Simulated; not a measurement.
# C4H6F4: single points with varied inputs, part 2 of 2

Gaussian basis; the settings change from run to run.

**7. revPBE0/x2c-TZVPPall**

This run has atoms shaken by 0.08 Å, D4 dispersion.

in.yaml reads:

```yaml
crystal:
  periodic: [false, false, false]
  atoms:
    - {symbol: C, position_ang: [-1.009727, 0.466055, -0.746819]}
    - {symbol: C, position_ang: [0.292658, 0.080537, -0.163402]}
    - {symbol: F, position_ang: [1.306058, 0.352431, -1.015062]}
    - {symbol: C, position_ang: [0.360956, 0.795851, 1.220397]}
    - {symbol: F, position_ang: [1.561094, 0.498201, 1.762359]}
    - {symbol: C, position_ang: [0.411230, -1.556390, -0.025384]}
    - {symbol: F, position_ang: [0.071091, -2.036701, -1.167350]}
    - {symbol: F, position_ang: [-0.748104, -1.695027, 0.889998]}
    - {symbol: H, position_ang: [-1.218300, 0.140695, -1.916535]}
    - {symbol: H, position_ang: [-1.873431, 0.095618, -0.181663]}
    - {symbol: H, position_ang: [-1.017050, 1.666600, -1.025936]}
    - {symbol: H, position_ang: [-0.413113, 0.707175, 1.790147]}
    - {symbol: H, position_ang: [0.721125, 1.936290, 0.721005]}
    - {symbol: H, position_ang: [1.216356, -1.779157, 0.296086]}
basis:
  gaussian: {orbitals: x2c-TZVPPall}
hamiltonian: {xc: {name: revPBE0}, dispersion: d4}
output: {forces: true}
```

Launch:

```console
> dft run in.yaml --threads 2 --pin off --events-out ev --progress --plain --max-ram 32768MiB --backend cuda --devices 0, --max-vram 18GiB
```

What it wrote:

```text
Functional definition: revPBE0
  name "revPBE0"
  cite "Zhang & Yang, Phys. Rev. Lett. 80, 890 (1998) doi:10.1103/PhysRevLett.80.890"
  cite "Adamo & Barone, J. Chem. Phys. 110, 6158 (1999) doi:10.1063/1.478522"
  cite "Perdew, Burke & Ernzerhof, Phys. Rev. Lett. 77, 3865 (1996) doi:10.1103/PhysRevLett.77.3865"
  parameter a = 0.25
  parameter kappa = 1.245
  parameter beta = 0.06672455060314922
  exchange = (1 - a)*pbe_x(kappa = kappa, mu = beta*pi^2/3) + a*exact_x
  correlation = pbe_c(beta = beta)
1698 factors; their error is unknown
mean field evaluation 1: about -15114.5161 eV, gradient 5.3e1 eV
mean field evaluation 2: about -15113.1553 eV, gradient 5.7e1 eV
mean field evaluation 4: about -15120.0581 eV, gradient 4.0e0 eV
mean field evaluation 8: about -15120.0754 eV, gradient 5.0e-2 eV
mean field evaluation 16: about -15120.0951 eV, gradient 8.5e-4 eV
mean field -15120.09512206 eV, -555.6532469673 hartree, gradient 1.4e-5 eV, S^2 0.000000; 0 other end points of the search recorded, 0 dependent functions left out
the calculation of the forces begins
reference -15120.09515660 eV, -555.6532482366 hartree; 33, 33 occupied and 299, 299 virtual orbitals, 1698 factors
Total energy: -15120.76170003 eV, -555.6777432557 hartree
Relativity: scalar
Atom 0 at    -1.009727     0.466055    -0.746819 Å, force    -1.714226     2.382048    -4.986082 eV/Å
Atom 1 at     0.292658     0.080537    -0.163402 Å, force    -0.877525    -2.754021     1.324584 eV/Å
Atom 2 at     1.306058     0.352431    -1.015062 Å, force     1.030874     1.119719    -0.158393 eV/Å
Atom 3 at     0.360956     0.795851     1.220397 Å, force     7.697950     4.060612    -8.293239 eV/Å
Atom 4 at     1.561094     0.498201     1.762359 Å, force     0.777506    -1.192410     1.760609 eV/Å
Atom 5 at     0.411230    -1.556390    -0.025384 Å, force   -13.525259     8.393799    -1.866285 eV/Å
Atom 6 at     0.071091    -2.036701    -1.167350 Å, force    -0.086654    -1.836636    -1.586413 eV/Å
Atom 7 at    -0.748104    -1.695027     0.889998 Å, force     2.278935    -1.312147    -0.839897 eV/Å
Atom 8 at    -1.218300     0.140695    -1.916535 Å, force     0.904005     0.062462     3.011704 eV/Å
Atom 9 at    -1.873431     0.095618    -0.181663 Å, force     0.280670     0.588314    -0.046272 eV/Å
Atom 10 at    -1.017050     1.666600    -1.025936 Å, force    -0.149734    -2.801820     1.544487 eV/Å
Atom 11 at    -0.413113     0.707175     1.790147 Å, force    -4.626484    -0.376869     3.599734 eV/Å
Atom 12 at     0.721125     1.936290     0.721005 Å, force    -2.236145    -2.348726     1.824016 eV/Å
Atom 13 at     1.216356    -1.779157     0.296086 Å, force    10.246087    -3.984325     4.711446 eV/Å
Dipole moment:    -0.158227     0.110993     0.006819 e Å
```

Wall time 9 s (1 × H100 (card shared with other runs) with 2 threads of AMD EPYC 7R13, shared host); peak host memory 0.92 GiB.

Largest force 16.027 eV/Å, dipole 0.93 D.

**8. PBE-QIDH/6-31G***

Set apart from the defaults: atoms shaken by 0.08 Å, a point charge of 1.00 e beside it.

in.yaml reads:

```yaml
crystal:
  periodic: [false, false, false]
  atoms:
    - {symbol: C, position_ang: [-1.077336, 0.445882, -0.939269]}
    - {symbol: C, position_ang: [0.260002, 0.023074, -0.136337]}
    - {symbol: F, position_ang: [1.252798, 0.377308, -1.157748]}
    - {symbol: C, position_ang: [0.456755, 0.792545, 1.135899]}
    - {symbol: F, position_ang: [1.539388, 0.427364, 1.850457]}
    - {symbol: C, position_ang: [0.427260, -1.454588, 0.053199]}
    - {symbol: F, position_ang: [0.095692, -1.895478, -1.118342]}
    - {symbol: F, position_ang: [-0.519343, -1.718646, 0.746640]}
    - {symbol: H, position_ang: [-1.153864, 0.145710, -1.903218]}
    - {symbol: H, position_ang: [-1.768849, 0.328882, -0.339059]}
    - {symbol: H, position_ang: [-0.996723, 1.661720, -1.045194]}
    - {symbol: H, position_ang: [-0.401642, 0.767256, 1.751398]}
    - {symbol: H, position_ang: [0.612447, 1.734729, 0.964877]}
    - {symbol: H, position_ang: [1.329156, -1.709321, 0.409062]}
basis:
  gaussian: {orbitals: "6-31G*", point_charges: [{charge: 1.00, position_ang: [4.829, 0.333, -0.359]}]}
hamiltonian: {xc: {name: PBE-QIDH}}
```

Launch:

```console
> dft run in.yaml --threads 2 --pin off --events-out ev --progress --plain --max-ram 32768MiB --backend cpu
```

What it wrote:

```text
Functional definition: PBE-QIDH
  name "PBE-QIDH"
  cite "Brémond, Sancho-García, Pérez-Jiménez & Adamo, J. Chem. Phys. 141, 031101 (2014) doi:10.1063/1.4890314"
  cite "Perdew, Burke & Ernzerhof, Phys. Rev. Lett. 77, 3865 (1996) doi:10.1103/PhysRevLett.77.3865"
  parameter a = 3^(-1/3)
  parameter c = 1/3
  exchange = (1 - a)*pbe_x + a*exact_x
  correlation = (1 - c)*pbe_c + c*(mp2_os + mp2_ss)
1273 factors; integrals over basis functions are off by at most 1.1e-3 eV
mean field evaluation 1: about -15073.0708 eV, gradient 4.2e1 eV
mean field evaluation 2: about -15073.0782 eV, gradient 4.2e1 eV
mean field evaluation 4: about -15076.2884 eV, gradient 4.3e0 eV
mean field evaluation 8: about -15076.3270 eV, gradient 2.7e-1 eV
mean field evaluation 16: about -15076.3272 eV, gradient 1.1e-4 eV
mean field -15076.32717238 eV, -554.0448044833 hartree, gradient 9.0e-6 eV, S^2 0.000000; 0 other end points of the search recorded, 0 dependent functions left out
8 core orbitals not correlated: weight in the atoms' cores, before any rotation towards them, 1.000 or more for the frozen orbitals, at most 0.000 for the correlated occupied ones
reference -15076.32717813 eV, -554.0448046945 hartree; 25, 25 occupied and 99, 99 virtual orbitals, 1273 factors
second order -36.16557102 eV of doubles, -0.00000000 eV of singles
Total energy: -15088.38236847 eV, -554.4878247682 hartree
```

It took 4.1 s on 2 threads of AMD EPYC 7R13, shared host; peak memory 0.57 GiB.

**9. revPBE/ANO-RCC-VTZP**

Options: density fitting with def2-universal-jkfit, D4 dispersion.

in.yaml reads:

```yaml
crystal:
  periodic: [false, false, false]
  atoms:
    - {symbol: C, position_ang: [-1.026199, 0.556143, -0.881041]}
    - {symbol: C, position_ang: [0.264947, 0.123582, -0.229395]}
    - {symbol: F, position_ang: [1.325732, 0.455006, -1.060707]}
    - {symbol: C, position_ang: [0.470447, 0.827778, 1.093181]}
    - {symbol: F, position_ang: [1.596172, 0.356608, 1.731609]}
    - {symbol: C, position_ang: [0.348839, -1.391074, -0.053226]}
    - {symbol: F, position_ang: [0.101237, -2.011912, -1.226797]}
    - {symbol: F, position_ang: [-0.600202, -1.789987, 0.831409]}
    - {symbol: H, position_ang: [-1.091119, 0.131389, -1.881860]}
    - {symbol: H, position_ang: [-1.883875, 0.215268, -0.299810]}
    - {symbol: H, position_ang: [-1.058513, 1.644088, -0.958499]}
    - {symbol: H, position_ang: [-0.390869, 0.664568, 1.745349]}
    - {symbol: H, position_ang: [0.601746, 1.897250, 0.908435]}
    - {symbol: H, position_ang: [1.328758, -1.707708, 0.310250]}
basis:
  gaussian: {orbitals: ANO-RCC-VTZP, fitting: {mean_field: def2-universal-jkfit}}
hamiltonian: {xc: {name: revPBE}, dispersion: d4}
output: {forces: true}
```

Launch:

```console
> dft run in.yaml --threads 2 --pin off --events-out ev --progress --plain --max-ram 32768MiB --backend cuda --devices 0, --max-vram 18GiB
```

What it wrote:

```text
Functional definition: revPBE
  name "revPBE"
  cite "Zhang & Yang, Phys. Rev. Lett. 80, 890 (1998) doi:10.1103/PhysRevLett.80.890"
  cite "Perdew, Burke & Ernzerhof, Phys. Rev. Lett. 77, 3865 (1996) doi:10.1103/PhysRevLett.77.3865"
  parameter kappa = 1.245
  parameter beta = 0.06672455060314922
  exchange = pbe_x(kappa = kappa, mu = beta*pi^2/3)
  correlation = pbe_c(beta = beta)
716 factors; integrals over basis functions are off by at most 5.0e-1 eV
mean field evaluation 1: about -15117.3857 eV, gradient 6.7e1 eV
mean field evaluation 2: about -15109.3886 eV, gradient 8.4e1 eV
mean field evaluation 4: about -15126.5265 eV, gradient 6.9e0 eV
mean field evaluation 8: about -15126.5986 eV, gradient 1.6e-1 eV
mean field evaluation 16: about -15126.5986 eV, gradient 5.7e-5 eV
mean field -15126.59861736 eV, -555.8922460111 hartree, gradient 5.7e-5 eV, S^2 0.000000; 0 other end points of the search recorded, 0 dependent functions left out
the calculation of the forces begins
reference -15126.59871371 eV, -555.8922495521 hartree; 33, 33 occupied and 291, 291 virtual orbitals, 716 factors
Total energy: -15127.58680289 eV, -555.9285611595 hartree
Relativity: scalar
Atom 0 at    -1.026199     0.556143    -0.881041 Å, force    -0.196702     0.061334    -0.072486 eV/Å
Atom 1 at     0.264947     0.123582    -0.229395 Å, force    -0.385197    -0.000469     0.222321 eV/Å
Atom 2 at     1.325732     0.455006    -1.060707 Å, force     0.757037     0.250137    -0.596675 eV/Å
Atom 3 at     0.470447     0.827778     1.093181 Å, force    -0.471437     0.281269    -0.084357 eV/Å
Atom 4 at     1.596172     0.356608     1.731609 Å, force     0.765214    -0.269738     0.475920 eV/Å
Atom 5 at     0.348839    -1.391074    -0.053226 Å, force     0.538493     0.272258     0.179766 eV/Å
Atom 6 at     0.101237    -2.011912    -1.226797 Å, force    -0.124416    -0.506545    -0.931015 eV/Å
Atom 7 at    -0.600202    -1.789987     0.831409 Å, force    -0.698694    -0.332198     0.733263 eV/Å
Atom 8 at    -1.091119     0.131389    -1.881860 Å, force    -0.031012    -0.070486    -0.190897 eV/Å
Atom 9 at    -1.883875     0.215268    -0.299810 Å, force    -0.171944    -0.052029     0.098426 eV/Å
Atom 10 at    -1.058513     1.644088    -0.958499 Å, force    -0.015324     0.206785    -0.013962 eV/Å
Atom 11 at    -0.390869     0.664568     1.745349 Å, force    -0.200470    -0.009750     0.136779 eV/Å
Atom 12 at     0.601746     1.897250     0.908435 Å, force    -0.000730     0.246102    -0.036658 eV/Å
Atom 13 at     1.328758    -1.707708     0.310250 Å, force     0.235181    -0.076672     0.079576 eV/Å
Dipole moment:    -0.326920     0.313229     0.072970 e Å
```

Wall time 12 s (1 × H100 (card shared with other runs) with 2 threads of AMD EPYC 7R13, shared host); peak host memory 0.97 GiB.

Largest force 1.067 eV/Å, dipole 2.20 D.

**10. B3LYP5/def2-TZVP**

in.yaml, as its differences from that of step 9:

```diff
@@ -18,4 +18,4 @@
 basis:
-  gaussian: {orbitals: ANO-RCC-VTZP, fitting: {mean_field: def2-universal-jkfit}}
-hamiltonian: {xc: {name: revPBE}, dispersion: d4}
+  gaussian: {orbitals: def2-TZVP}
+hamiltonian: {xc: {name: B3LYP5}}
 output: {forces: true}
```

Same command.

What it wrote:

```text
Functional definition: B3LYP5
  name "B3LYP5"
  cite "Stephens, Devlin, Chabalowski & Frisch, J. Phys. Chem. 98, 11623 (1994) doi:10.1021/j100096a001"
  cite "Becke, Phys. Rev. A 38, 3098 (1988) doi:10.1103/PhysRevA.38.3098"
  cite "Lee, Yang & Parr, Phys. Rev. B 37, 785 (1988) doi:10.1103/PhysRevB.37.785"
  cite "Vosko, Wilk & Nusair, Can. J. Phys. 58, 1200 (1980) doi:10.1139/p80-159"
  parameter a0 = 0.2
  parameter ax = 0.72
  parameter ac = 0.81
  exchange = (1 - a0 - ax)*slater_x + ax*b88_x + a0*exact_x
  correlation = (1 - ac)*vwn5_c + ac*lyp_c
1608 factors; their error is unknown
mean field evaluation 1: about -15106.1062 eV, gradient 6.1e1 eV
mean field evaluation 2: about -15104.6418 eV, gradient 6.5e1 eV
mean field evaluation 4: about -15113.1945 eV, gradient 3.4e0 eV
mean field evaluation 8: about -15113.2152 eV, gradient 3.6e-2 eV
mean field evaluation 16: about -15113.2126 eV, gradient 9.2e-4 eV
mean field -15113.21264716 eV, -555.4003206798 hartree, gradient 6.2e-6 eV, S^2 0.000000; 0 other end points of the search recorded, 0 dependent functions left out
the calculation of the forces begins
reference -15113.21288504 eV, -555.4003294216 hartree; 33, 33 occupied and 251, 251 virtual orbitals, 1608 factors
Total energy: -15113.21288504 eV, -555.4003294216 hartree
Atom 0 at    -1.026199     0.556143    -0.881041 Å, force    -0.205193     0.073720    -0.131797 eV/Å
Atom 1 at     0.264947     0.123582    -0.229395 Å, force    -0.205535    -0.070363     0.178730 eV/Å
Atom 2 at     1.325732     0.455006    -1.060707 Å, force     0.358118     0.124785    -0.284441 eV/Å
Atom 3 at     0.470447     0.827778     1.093181 Å, force    -0.326226     0.288117    -0.008405 eV/Å
Atom 4 at     1.596172     0.356608     1.731609 Å, force     0.365229    -0.125518     0.232365 eV/Å
Atom 5 at     0.348839    -1.391074    -0.053226 Å, force     0.423266     0.104880     0.109867 eV/Å
Atom 6 at     0.101237    -2.011912    -1.226797 Å, force    -0.063460    -0.243484    -0.392634 eV/Å
Atom 7 at    -0.600202    -1.789987     0.831409 Å, force    -0.310630    -0.174045     0.310046 eV/Å
Atom 8 at    -1.091119     0.131389    -1.881860 Å, force    -0.017907     0.024345     0.012651 eV/Å
Atom 9 at    -1.883875     0.215268    -0.299810 Å, force    -0.000513     0.018498    -0.026406 eV/Å
Atom 10 at    -1.058513     1.644088    -0.958499 Å, force    -0.014993    -0.014532    -0.010214 eV/Å
Atom 11 at    -0.390869     0.664568     1.745349 Å, force     0.037713     0.018843     0.001019 eV/Å
Atom 12 at     0.601746     1.897250     0.908435 Å, force     0.001851    -0.021256     0.027254 eV/Å
Atom 13 at     1.328758    -1.707708     0.310250 Å, force    -0.041720    -0.003991    -0.018034 eV/Å
Dipole moment:    -0.329358     0.327624     0.080864 e Å
```

Run time: 8.5 s. Hardware: 1 × H100 (card shared with other runs) with 2 threads of AMD EPYC 7R13, shared host; peak host memory 0.9 GiB.

Largest force 0.474 eV/Å, dipole 2.26 D.

**11. All runs side by side**

| level | charge | multiplicity | geometry | functions | energy (eV) | time |
| --- | --- | --- | --- | --- | --- | --- |
| PBE-QIDH/def2-mTZVP | 0 | 1 | relaxed | 170 | -15098.473 | 15 s |
| PBE/def2-TZVP | 0 | 3 | relaxed | 284 | -15096.235 | 18 s |
| BLYP/def2-mTZVP | 0 | 3 | scaled | 170 | -15107.030 | 25 s |
| SVWN5/def2-TZVP | 0 | 1 | relaxed | 284 | -15012.261 | 10 s |
| B3LYP5/6-31G* | 0 | 1 | scaled | 132 | -15102.139 | 2.5 s |
| revPBE0/x2c-TZVPPall | 0 | 1 | shaken | 332 | -15120.762 | 9 s |
| PBE-QIDH/6-31G* | 0 | 1 | shaken, point charge | 132 | -15088.382 | 4.1 s |
| revPBE/ANO-RCC-VTZP | 0 | 1 | relaxed | 324 | -15127.587 | 12 s |
| B3LYP5/def2-TZVP | 0 | 1 | relaxed | 284 | -15113.213 | 8.5 s |

**12. What came out**

The summary covers parts 1 to 2.

```
                                         quantity                  value
                                             runs                      9
                                         quickest   B3LYP5/6-31G*, 2.5 s
                                          slowest  BLYP/def2-mTZVP, 25 s
spread of total energies, same state and geometry               115.3 eV
                  dipole, same state and geometry         2.20 to 2.46 D
```

In words: BLYP/def2-mTZVP took 10 times as long as B3LYP5/6-31G*. The jobs differ in tasks and options as well as level. The totals spread over 115 eV; they can't be compared across methods or bases. At the PBE0-D4/def2-TZVP geometry and in the same state, runs without warnings or point charges leave forces up to 1.07 eV/Å (revPBE/ANO-RCC-VTZP), against 16.0 eV/Å where the atoms were moved. At that geometry and state the dipole changes by 12 % between the lowest and highest value.
